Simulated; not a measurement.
# C2H5F2NSi: single points with varied inputs

How do the results and run time of C2H5F2NSi respond when the settings are drawn wide?

The runs use an electronic-structure code, Gaussian basis; the settings change from run to run.

## Step 1: The relaxed structure

The structure was relaxed beforehand with PBE0-D4 in a triple-zeta def2 set.

SMILES `C[SiH]1NC1(F)F`, 11 atoms, charge 0, spin multiplicity 1.

Atoms are counted from 1 here; the program's logs count them from 0.

Bond lengths: C1–Si2 1.851 Å, C1–H7 1.091 Å, C1–H8 1.094 Å, C1–H9 1.093 Å, Si2–N3 1.710 Å, Si2–C4 1.854 Å, Si2–H10 1.484 Å, N3–C4 1.393 Å, N3–H11 1.008 Å, C4–F5 1.361 Å, C4–F6 1.362 Å. Angles: Si2–C1–H7 110.5°, Si2–C1–H8 110.4°, Si2–C1–H9 110.3°, H7–C1–H8 108.8°, H7–C1–H9 109.0°, H8–C1–H9 107.7°, C1–Si2–N3 119.4°, C1–Si2–C4 125.6°, C1–Si2–H10 112.7°, N3–Si2–C4 45.8°, N3–Si2–H10 118.4°, C4–Si2–H10 118.6°, Si2–N3–C4 72.5°, Si2–N3–H11 153.6°, C4–N3–H11 127.8°, Si2–C4–N3 61.7°, Si2–C4–F5 126.9°, Si2–C4–F6 123.6° and more.

Coordinates:

```csv
atom,x (Å),y (Å),z (Å)
C1,0.7217,-1.5960,-0.4733
Si2,0.5873,0.1209,0.2041
N3,-0.8583,0.6082,0.9772
C4,-0.7474,1.3412,-0.2024
F5,-1.7510,1.1819,-1.1082
F6,-0.6048,2.6886,-0.0647
H7,-0.2191,-1.9001,-0.9342
H8,0.9669,-2.3027,0.3244
H9,1.5175,-1.6481,-1.2208
H10,1.8764,0.6300,0.7344
H11,-1.4238,0.8192,1.7842
```

## Step 2: rPW86-PBE/cc-pVDZ

Set apart from the defaults: multiplicity 3, restricted open-shell orbitals, a grid of angular degree 11, rVV10 dispersion.

Input file in.yaml:

```yaml
crystal:
  periodic: [false, false, false]
  atoms:
    - {symbol: C, position_ang: [0.721674, -1.595998, -0.473333]}
    - {symbol: Si, position_ang: [0.587289, 0.120945, 0.204088]}
    - {symbol: N, position_ang: [-0.858343, 0.608153, 0.977241]}
    - {symbol: C, position_ang: [-0.747395, 1.341196, -0.202428]}
    - {symbol: F, position_ang: [-1.750988, 1.181850, -1.108166]}
    - {symbol: F, position_ang: [-0.604758, 2.688563, -0.064717]}
    - {symbol: H, position_ang: [-0.219083, -1.900072, -0.934202]}
    - {symbol: H, position_ang: [0.966915, -2.302697, 0.324420]}
    - {symbol: H, position_ang: [1.517487, -1.648115, -1.220781]}
    - {symbol: H, position_ang: [1.876356, 0.629982, 0.734366]}
    - {symbol: H, position_ang: [-1.423754, 0.819195, 1.784214]}
basis:
  gaussian: {orbitals: cc-pVDZ, final_grid: {core_spheres: 5, valence_spheres: 4, degree: 11}}
magnetization: {spin_polarized: false, initial_magnetization: 2}
hamiltonian: {xc: {name: rPW86-PBE}, dispersion: rvv10}
output: {forces: true}
```

The run is started by

```console
$ dft run in.yaml --threads 4 --pin off --events-out ev --progress --plain --max-ram 10444MiB
```

Output, cut to the lines that bear on the results:

```text
Functional definition: rPW86-PBE+rVV10
  name "rPW86-PBE+rVV10"
  cite "Murray, Lee & Langreth, J. Chem. Theory Comput. 5, 2754 (2009) doi:10.1021/ct900365q"
  cite "Perdew, Burke & Ernzerhof, Phys. Rev. Lett. 77, 3865 (1996) doi:10.1103/PhysRevLett.77.3865"
  cite "Vydrov & Van Voorhis, J. Chem. Phys. 133, 244103 (2010) doi:10.1063/1.3521275"
  cite "Sabatini, Gorni & de Gironcoli, Phys. Rev. B 87, 041108(R) (2013) doi:10.1103/PhysRevB.87.041108"
  parent "pbe"
[...]
1358 factors; their error is unknown
[...]
mean field -16969.83197155 eV, -623.6298223891 hartree, gradient 1.4e-5 eV, S^2 2.000000; 8 other end points of the search recorded, 0 dependent functions left out
[...]
reference -16969.83205063 eV, -623.6298252954 hartree; 29, 27 occupied and 84, 86 virtual orbitals, 1358 factors
Total energy: -16969.83205063 eV, -623.6298252954 hartree
Atom 0 at     0.721674    -1.595998    -0.473333 Å, force    -0.274185    -0.456420    -0.456972 eV/Å
Atom 1 at     0.587289     0.120945     0.204088 Å, force     6.821900    -2.891764     0.083932 eV/Å
Atom 2 at    -0.858343     0.608153     0.977241 Å, force    -0.890157    -0.380811    -1.043775 eV/Å
Atom 3 at    -0.747395     1.341196    -0.202428 Å, force    -5.157577     3.260708     0.648350 eV/Å
Atom 4 at    -1.750988     1.181850    -1.108166 Å, force    -0.294482    -0.469656    -1.079315 eV/Å
Atom 5 at    -0.604758     2.688563    -0.064717 Å, force     0.364192     0.565283     0.086256 eV/Å
Atom 6 at    -0.219083    -1.900072    -0.934202 Å, force    -0.430369    -0.283598    -0.218648 eV/Å
Atom 7 at     0.966915    -2.302697     0.324420 Å, force    -0.048492    -0.484226     0.454859 eV/Å
Atom 8 at     1.517487    -1.648115    -1.220781 Å, force     0.262619     0.071756    -0.210877 eV/Å
Atom 9 at     1.876356     0.629982     0.734366 Å, force     0.012295     0.035139     0.532339 eV/Å
Atom 10 at    -1.423754     0.819195     1.784214 Å, force    -0.365746     1.033589     1.203850 eV/Å
Dipole moment:    -0.333640    -0.132514     0.174566 e Å
```

Run time: 11 s. Hardware: 4 threads of Arm Neoverse V2, shared host; peak memory 0.29 GiB.

Largest force 7.410 eV/Å, dipole 1.92 D.

## Step 3: B3LYP/def2-TZVPD

Options: density fitting with cc-pVTZ-jkfit.

Edit in.yaml of step 2 so:

```diff
@@ -15,5 +15,3 @@
 basis:
-  gaussian: {orbitals: cc-pVDZ, final_grid: {core_spheres: 5, valence_spheres: 4, degree: 11}}
-magnetization: {spin_polarized: false, initial_magnetization: 2}
-hamiltonian: {xc: {name: rPW86-PBE}, dispersion: rvv10}
-output: {forces: true}
+  gaussian: {orbitals: def2-TZVPD, fitting: {mean_field: cc-pVTZ-jkfit}}
+hamiltonian: {xc: {name: B3LYP}}
```

Launched as before.

Output, cut to the lines that bear on the results:

```text
Functional definition: B3LYP
  name "B3LYP"
  cite "Stephens, Devlin, Chabalowski & Frisch, J. Phys. Chem. 98, 11623 (1994) doi:10.1021/j100096a001"
  cite "Becke, Phys. Rev. A 38, 3098 (1988) doi:10.1103/PhysRevA.38.3098"
  cite "Lee, Yang & Parr, Phys. Rev. B 37, 785 (1988) doi:10.1103/PhysRevB.37.785"
  cite "Vosko, Wilk & Nusair, Can. J. Phys. 58, 1200 (1980) doi:10.1139/p80-159"
[...]
666 factors; integrals over basis functions are off by at most 8.4e-1 eV
[...]
mean field -16961.20345003 eV, -623.3127300721 hartree, gradient 6.2e-5 eV, S^2 0.000000; 0 other end points of the search recorded, 0 dependent functions left out
reference -16961.20377486 eV, -623.3127420094 hartree; 28, 28 occupied and 251, 251 virtual orbitals, 666 factors
Total energy: -16961.20377486 eV, -623.3127420094 hartree
```

Run time: 3.3 s. Hardware: 4 threads of Arm Neoverse V2, shared host; peak memory 0.49 GiB.

## Step 4: r2SCAN0/cc-pVDZ

Options: charge +1, multiplicity 2, a grid of angular degree 11, a point charge of 2.00 e beside it.

Edit in.yaml of step 3 so:

```diff
@@ -15,3 +15,5 @@
 basis:
-  gaussian: {orbitals: def2-TZVPD, fitting: {mean_field: cc-pVTZ-jkfit}}
-hamiltonian: {xc: {name: B3LYP}}
+  gaussian: {orbitals: cc-pVDZ, final_grid: {core_spheres: 5, valence_spheres: 4, degree: 11}, point_charges: [{charge: 2.00, position_ang: [5.585, -0.599, 0.317]}]}
+total_charge: 1
+magnetization: {spin_polarized: true, initial_magnetization: 1}
+hamiltonian: {xc: {name: r2SCAN0}}
```

The command is unchanged.

Output, cut to the lines that bear on the results:

```text
Functional definition: r2SCAN0
  name "r2SCAN0"
  cite "Bursch, Neugebauer, Ehlert & Grimme, J. Chem. Phys. 156, 134105 (2022) doi:10.1063/5.0086040"
  cite "Furness, Kaplan, Ning, Perdew & Sun, J. Phys. Chem. Lett. 11, 8208 (2020) doi:10.1021/acs.jpclett.0c02405"
  cite "Furness, Kaplan, Ning, Perdew & Sun, J. Phys. Chem. Lett. 11, 9248 (2020) doi:10.1021/acs.jpclett.0c03077"
  parent r2scan
[...]
1056 factors; integrals over basis functions are off by at most 1.0e-3 eV
[...]
mean field -16935.63570982 eV, -622.3731329497 hartree, gradient 1.2e-5 eV, S^2 0.760833; 2 other end points of the search recorded, 0 dependent functions left out
reference -16935.63571848 eV, -622.3731332678 hartree; 28, 27 occupied and 85, 86 virtual orbitals, 1056 factors
Total energy: -16935.63571848 eV, -622.3731332678 hartree
```

Wall time 4.3 s (4 threads of Arm Neoverse V2, shared host); peak memory 0.31 GiB.

⟨S²⟩ 0.761.

## Step 5: wB97M-V/def2-TZVPD

Options: atoms shaken by 0.15 Å, relativity set to scalar.

Input file in.yaml:

```yaml
crystal:
  periodic: [false, false, false]
  atoms:
    - {symbol: C, position_ang: [0.693441, -1.561380, -0.650901]}
    - {symbol: Si, position_ang: [0.258260, 0.239126, 0.259083]}
    - {symbol: N, position_ang: [-0.483415, 0.473104, 0.883837]}
    - {symbol: C, position_ang: [-0.871281, 1.295533, -0.075835]}
    - {symbol: F, position_ang: [-1.959235, 1.313623, -0.976365]}
    - {symbol: F, position_ang: [-0.584750, 2.644757, -0.372315]}
    - {symbol: H, position_ang: [-0.385762, -1.826388, -0.948223]}
    - {symbol: H, position_ang: [0.958062, -2.050290, 0.568479]}
    - {symbol: H, position_ang: [1.571443, -1.488449, -1.283158]}
    - {symbol: H, position_ang: [1.764624, 0.713628, 0.837958]}
    - {symbol: H, position_ang: [-1.390760, 0.799297, 1.919393]}
basis:
  gaussian: {orbitals: def2-TZVPD}
hamiltonian: {xc: {name: wB97M-V}, pseudopotentials: {relativity: scalar}}
output: {forces: true}
```

Same command.

Output, cut to the lines that bear on the results:

```text
Functional definition: wB97M-V
  name "wB97M-V"
  cite "Mardirossian & Head-Gordon, J. Chem. Phys. 144, 214110 (2016) doi:10.1063/1.4952647"
  cite "Becke, J. Chem. Phys. 107, 8554 (1997) doi:10.1063/1.475007"
  cite "Vydrov & Van Voorhis, J. Chem. Phys. 133, 244103 (2010) doi:10.1063/1.3521275"
  # Of w^i u^j: cxij and so on, Table III.
[...]
  gx(w, u) = 1 - cx + cx01*u + cx10*w
  gss(w, u) = css00 + css04*u^4 + css10*w + css20*w^2 + css43*w^4*u^3
  gos(w, u) = cos00 + cos10*w + (cos20 + cos21*u)*w^2 + (cos60 + cos61*u)*w^6
[...]
      + integral(e_c_pw_mod_opposite_spin*gos(b97_w_opposite, b97_u_opposite)) + vv10(b, c)
1460 factors; their error is unknown
487 factors; integrals over basis functions are off by at most 2.1e-5 eV
[...]
Atom 1 at     0.258260     0.239126     0.259083 Å, force   122.113416   -41.707017   -95.476337 eV/Å
Atom 2 at    -0.483415     0.473104     0.883837 Å, force  -121.147676    39.112400   101.767946 eV/Å
Atom 3 at    -0.871281     1.295533    -0.075835 Å, force    -2.287033     5.986338    -9.286313 eV/Å
Atom 4 at    -1.959235     1.313623    -0.976365 Å, force    -0.552746    -2.782616     2.207242 eV/Å
Atom 5 at    -0.584750     2.644757    -0.372315 Å, force     1.025885     0.048121     3.370407 eV/Å
Atom 6 at    -0.385762    -1.826388    -0.948223 Å, force     2.149973    -0.416797    -0.153737 eV/Å
Atom 7 at     0.958062    -2.050290     0.568479 Å, force    -0.647803     0.893194    -3.937399 eV/Å
Atom 8 at     1.571443    -1.488449    -1.283158 Å, force    -0.377254    -0.470755    -0.149151 eV/Å
Atom 9 at     1.764624     0.713628     0.837958 Å, force    -1.419860    -0.490011    -1.117833 eV/Å
Atom 10 at    -1.390760     0.799297     1.919393 Å, force     3.293715    -1.932773    -2.666131 eV/Å
Dipole moment:    -0.245641    -0.285808     0.452224 e Å
```

Run time: 17 s. Hardware: 4 threads of Arm Neoverse V2, shared host; peak memory 1.2 GiB.

Largest force 162.982 eV/Å, dipole 2.83 D.

## Step 6: PBE0-DH/x2c-TZVPPall

Options: coordinates scaled by 1.05, the search for lower states set to full.

Input file in.yaml:

```yaml
crystal:
  periodic: [false, false, false]
  atoms:
    - {symbol: C, position_ang: [0.757758, -1.675798, -0.496999]}
    - {symbol: Si, position_ang: [0.616654, 0.126992, 0.214292]}
    - {symbol: N, position_ang: [-0.901260, 0.638561, 1.026103]}
    - {symbol: C, position_ang: [-0.784765, 1.408256, -0.212549]}
    - {symbol: F, position_ang: [-1.838538, 1.240942, -1.163574]}
    - {symbol: F, position_ang: [-0.634996, 2.822991, -0.067953]}
    - {symbol: H, position_ang: [-0.230038, -1.995076, -0.980912]}
    - {symbol: H, position_ang: [1.015260, -2.417832, 0.340641]}
    - {symbol: H, position_ang: [1.593361, -1.730521, -1.281820]}
    - {symbol: H, position_ang: [1.970173, 0.661481, 0.771085]}
    - {symbol: H, position_ang: [-1.494941, 0.860155, 1.873424]}
basis:
  gaussian: {orbitals: x2c-TZVPPall}
hamiltonian: {xc: {name: PBE0-DH}}
scf: {lower_state_search: full}
```

The command is unchanged.

Output, cut to the lines that bear on the results:

```text
Functional definition: PBE0-DH
  name "PBE0-DH"
  cite "Brémond & Adamo, J. Chem. Phys. 135, 024106 (2011) doi:10.1063/1.3604569"
  cite "Perdew, Burke & Ernzerhof, Phys. Rev. Lett. 77, 3865 (1996) doi:10.1103/PhysRevLett.77.3865"
[...]
1641 factors; integrals over basis functions are off by at most 7.7e-4 eV
[...]
mean field -16964.39909556 eV, -623.4301678792 hartree, gradient 3.7e-6 eV, S^2 0.000000; 0 other end points of the search recorded, 0 dependent functions left out
10 core orbitals not correlated: weight in the atoms' cores, before any rotation towards them, 1.000 or more for the frozen orbitals, at most 0.000 for the correlated occupied ones
reference -16964.39911515 eV, -623.4301685990 hartree; 18, 18 occupied and 239, 239 virtual orbitals, 1641 factors
second order -38.85259110 eV of doubles, -0.00000000 eV of singles
Total energy: -16969.25568904 eV, -623.6086443975 hartree
Relativity: scalar
```

Wall time 6 s (4 threads of Arm Neoverse V2, shared host); peak memory 0.72 GiB.

(Part 1 of 2 ends here.)
